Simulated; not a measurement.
# SnH₄+ (quartet): correlated methods under varied settings

What do other methods and options give for SnH₄+ (quartet) at this geometry, and how long do they take?

Program: an electronic-structure code, Gaussian basis. Level of theory: the settings change from run to run. These are calculated values, not measurements.

13 further runs of the same task are left out: 6 that didn't finish, 7 set aside as unsound or not needed.

## Step 1: The geometry

The geometry is a PBE0/def2-TZVP stationary point (not a proven minimum) of the parent state, kept for this charge and spin. No spin-orbit coupling is included. Elements past krypton take def2 core potentials.

5 atoms, charge 1, spin multiplicity 4.

Atoms are counted from 1 here; the program's logs count them from 0.

Bond lengths: Sn1–H2 1.727 Å, Sn1–H3 1.727 Å, Sn1–H4 1.727 Å, Sn1–H5 1.727 Å. Angles: H2–Sn1–H3 96.4°, H2–Sn1–H4 96.4°, H2–Sn1–H5 140.9°, H3–Sn1–H4 140.9°, H3–Sn1–H5 96.4°, H4–Sn1–H5 96.4°.

Geometry (Å):

```
Sn    0.00000    0.00000    0.00000
H     0.57611    1.15160    1.15029
H    -0.58209   -1.14833    1.15056
H    -0.57426    1.14925   -1.15356
H     0.58024   -1.15253   -1.14728
```

## Step 2: CCSD(T) on UHF/def2-SVP

Contents of in.yaml:

```yaml
crystal:
  periodic: [false, false, false]
  atoms:
    - {symbol: Sn, position_ang: [0.000000, 0.000000, 0.000000]}
    - {symbol: H, position_ang: [0.576108, 1.151605, 1.150289]}
    - {symbol: H, position_ang: [-0.582086, -1.148326, 1.150558]}
    - {symbol: H, position_ang: [-0.574264, 1.149248, -1.153563]}
    - {symbol: H, position_ang: [0.580242, -1.152528, -1.147283]}
basis:
  gaussian: {orbitals: def2-SVP}
total_charge: 1
magnetization: {spin_polarized: true, initial_magnetization: 3}
correlation: {method: ccsd_t, electrons: valence}
scf: {omitted_lower_state_checks: [cluster_reference]}
```

Launch:

```console
dft run in.yaml --threads 1 --pin off --events-out ev --progress --plain --max-ram 2393MiB
```

Output, shortened:

```text
Functional definition: HF
  name "HF"
  cite "Fock, Z. Phys. 61, 126 (1930) doi:10.1007/BF01340294"
  parent pbe
[...]
546 factors; integrals over basis functions are off by at most 4.3e-4 eV
[...]
mean field -5852.11055488 eV, -215.0610961890 hartree, gradient 5.3e-6 eV, S^2 3.756507; 1 other end points of the search recorded, 0 dependent functions left out
4 core orbitals not correlated: weight in the atoms' cores, before any rotation towards them, 1.000 or more for the frozen orbitals, at most 0.000 for the correlated occupied ones
reference -5852.11055488 eV, -215.0610961890 hartree; 10, 7 occupied and 32, 35 virtual orbitals, 546 factors
second order -2.51330097 eV of doubles, -0.00000000 eV of singles
cycle   1  -2.90959300 eV  change   -4.0e-1 eV  update   6.4e-2
[...]
cycle  11  -3.18079159 eV  change    3.0e-6 eV  update   1.4e-5
perturbative correction -0.09214926 eV, -0.0033864230 hartree
Total energy: -5855.38349574 eV, -215.1813745469 hartree
Checks for a lower state left out: cluster_reference
```

Wall time 1.2 s (1 thread of Arm Neoverse V2, shared host).

From the report: ⟨S²⟩ of the determinant 3.757 (pure quartet: 3.75); correlation -3.2729 eV; T1 0.022; largest double amplitude 0.08.

## Step 3: CCSD(T) on ROHF/def2-SVPD

in.yaml, as its differences from that of step 2:

```diff
@@ -9,6 +9,6 @@
 basis:
-  gaussian: {orbitals: def2-SVP}
+  gaussian: {orbitals: def2-SVPD}
 total_charge: 1
-magnetization: {spin_polarized: true, initial_magnetization: 3}
-correlation: {method: ccsd_t, electrons: valence}
-scf: {omitted_lower_state_checks: [cluster_reference]}
+magnetization: {spin_polarized: false, initial_magnetization: 3}
+correlation: {method: ccsd_t, electrons: outside_noble_gas}
+output: {forces: true}
```

Launched as before.

Output, shortened:

```text
Functional definition: HF
  name "HF"
  cite "Fock, Z. Phys. 61, 126 (1930) doi:10.1007/BF01340294"
  parent pbe
[...]
742 factors; integrals over basis functions are off by at most 2.4e-4 eV
[...]
mean field -5852.10459076 eV, -215.0608770116 hartree, gradient 8.2e-6 eV, S^2 3.750000; 2 other end points of the search recorded, 0 dependent functions left out
[...]
9 core orbitals not correlated: weight in the atoms' cores, before any rotation towards them, 0.995 or more for the frozen orbitals, at most 0.003 for the correlated occupied ones
reference -5852.10459076 eV, -215.0608770116 hartree; 5, 2 occupied and 50, 53 virtual orbitals, 742 factors
second order -1.89001019 eV of doubles, -0.03879700 eV of singles
cycle   1  -2.34293257 eV  change   -4.1e-1 eV  update   6.3e-2
[...]
cycle  14  -2.60665195 eV  change   -1.5e-6 eV  update   9.2e-7
perturbative correction -0.06974503 eV, -0.0025630824 hartree
[...]
Total energy: -5854.78098774 eV, -215.1592327863 hartree
Atom 0 at     0.000000     0.000000     0.000000 Å, force    -1.082039     0.000863    -0.002813 eV/Å
Atom 1 at     0.576108     1.151605     1.150289 Å, force     0.251102     3.031282     3.023521 eV/Å
Atom 2 at    -0.582086    -1.148326     1.150558 Å, force     0.284589     0.032301    -0.031882 eV/Å
Atom 3 at    -0.574264     1.149248    -1.153563 Å, force     0.284368    -0.032755     0.033360 eV/Å
Atom 4 at     0.580242    -1.152528    -1.147283 Å, force     0.261980    -3.031691    -3.022187 eV/Å
Dipole moment:    -0.017828     0.000014    -0.000046 e Å
```

Wall time 6.5 s (1 thread of Arm Neoverse V2, shared host); peak memory 0.29 GiB.

From the report: correlation -2.6764 eV; T1 0.038; largest double amplitude 0.07.

## Step 4: CCSD(T) on UHF/def2-SVP

in.yaml, as its differences from that of step 3:

```diff
@@ -9,6 +9,7 @@
 basis:
-  gaussian: {orbitals: def2-SVPD}
+  gaussian: {orbitals: def2-SVP}
 total_charge: 1
-magnetization: {spin_polarized: false, initial_magnetization: 3}
-correlation: {method: ccsd_t, electrons: outside_noble_gas}
-output: {forces: true}
+magnetization: {spin_polarized: true, initial_magnetization: 3}
+correlation: {method: ccsd_t, electrons: all, diis_vectors: 1}
+accuracy: high
+scf: {omitted_lower_state_checks: [cluster_reference]}
```

The command is unchanged.

Output, shortened:

```text
Functional definition: HF
  name "HF"
  cite "Fock, Z. Phys. 61, 126 (1930) doi:10.1007/BF01340294"
  parent pbe
[...]
1122 factors; integrals over basis functions are off by at most 2.6e-9 eV
[...]
mean field -5852.11066187 eV, -215.0611001207 hartree, gradient 2.3e-8 eV, S^2 3.756507; 1 other end points of the search recorded, 0 dependent functions left out
reference -5852.11066187 eV, -215.0611001207 hartree; 14, 11 occupied and 32, 35 virtual orbitals, 1122 factors
second order -3.00765859 eV of doubles, -0.00000000 eV of singles
cycle   1  -3.37729833 eV  change   -3.7e-1 eV  update   6.5e-2
[...]
cycle  45  -3.65849736 eV  change   -1.7e-9 eV  update  8.6e-10
perturbative correction -0.10450290 eV, -0.0038404109 hartree
Total energy: -5855.87366214 eV, -215.1993878299 hartree
Checks for a lower state left out: cluster_reference
```

Run time: 7 s. Hardware: 1 thread of Arm Neoverse V2, shared host.

From the report: ⟨S²⟩ of the determinant 3.757 (pure quartet: 3.75); correlation -3.7630 eV; T1 0.019; largest double amplitude 0.08.

## Step 5: CCSD(T)/def2-SVPD

in.yaml, as its differences from that of step 4:

```diff
@@ -9,7 +9,7 @@
 basis:
-  gaussian: {orbitals: def2-SVP}
+  gaussian: {orbitals: def2-SVPD}
 total_charge: 1
-magnetization: {spin_polarized: true, initial_magnetization: 3}
-correlation: {method: ccsd_t, electrons: all, diis_vectors: 1}
+magnetization: {spin_polarized: false, initial_magnetization: 3}
+hamiltonian: {xc: {name: PBE0}}
+correlation: {method: ccsd_t, electrons: outside_noble_gas}
 accuracy: high
-scf: {omitted_lower_state_checks: [cluster_reference]}
```

Same command.

Output, shortened:

```text
Functional definition: PBE0
  name "PBE0"
  cite "Adamo & Barone, J. Chem. Phys. 110, 6158 (1999) doi:10.1063/1.478522"
  cite "Perdew, Burke & Ernzerhof, Phys. Rev. Lett. 77, 3865 (1996) doi:10.1103/PhysRevLett.77.3865"
  parent pbe
[...]
1486 factors; integrals over basis functions are off by at most 2.6e-9 eV
[...]
mean field -5878.91404246 eV, -216.0461061893 hartree, gradient 5.9e-8 eV, S^2 3.750000; 5 other end points of the search recorded, 0 dependent functions left out
[...]
9 core orbitals not correlated: weight in the atoms' cores, before any rotation towards them, 0.995 or more for the frozen orbitals, at most 0.003 for the correlated occupied ones
reference -5851.64451945 eV, -215.0439697027 hartree; 5, 2 occupied and 50, 53 virtual orbitals, 1486 factors
second order -2.15893739 eV of doubles, -0.25569529 eV of singles
cycle   1  -2.79094745 eV  change   -3.8e-1 eV  update   5.4e-2
[...]
cycle  24  -2.96308160 eV  change  -5.7e-10 eV  update  7.9e-10
perturbative correction -0.07538156 eV, -0.0027702213 hartree
Total energy: -5854.68298261 eV, -215.1556311644 hartree
```

Run time: 15 s. Hardware: 1 thread of Arm Neoverse V2, shared host; peak memory 0.35 GiB.

From the report: correlation -3.0385 eV; T1 0.027; largest double amplitude 0.08. The orbitals are Kohn-Sham ones, so correlation energy and T1 don't compare with those on Hartree-Fock orbitals.

## Step 6: The runs in one table

| level | correlated | functions | energy (eV) | time |
| --- | --- | --- | --- | --- |
| CCSD(T) on UHF/def2-SVP | valence | 46 | -5855.3835 | 1.2 s |
| CCSD(T) on ROHF/def2-SVPD | outside noble gas | 64 | -5854.7810 | 6.5 s |
| CCSD(T) on UHF/def2-SVP | all | 46 | -5855.8737 | 7 s |
| CCSD(T)/def2-SVPD (on PBE0 orbitals) | outside noble gas | 64 | -5854.6830 | 15 s |

## Step 7: What came out

| quantity | value |
| --- | --- |
| runs | 4 |
| quickest | CCSD(T) on UHF/def2-SVP, 1.2 s |
| slowest | CCSD(T)/def2-SVPD (on PBE0 orbitals), 15 s |

Total energies in different bases, with other cores or another treatment of relativity can't be set against each other. CCSD(T)/def2-SVPD (on PBE0 orbitals) took 12 times as long as CCSD(T) on UHF/def2-SVP; the jobs differ in more than the method.
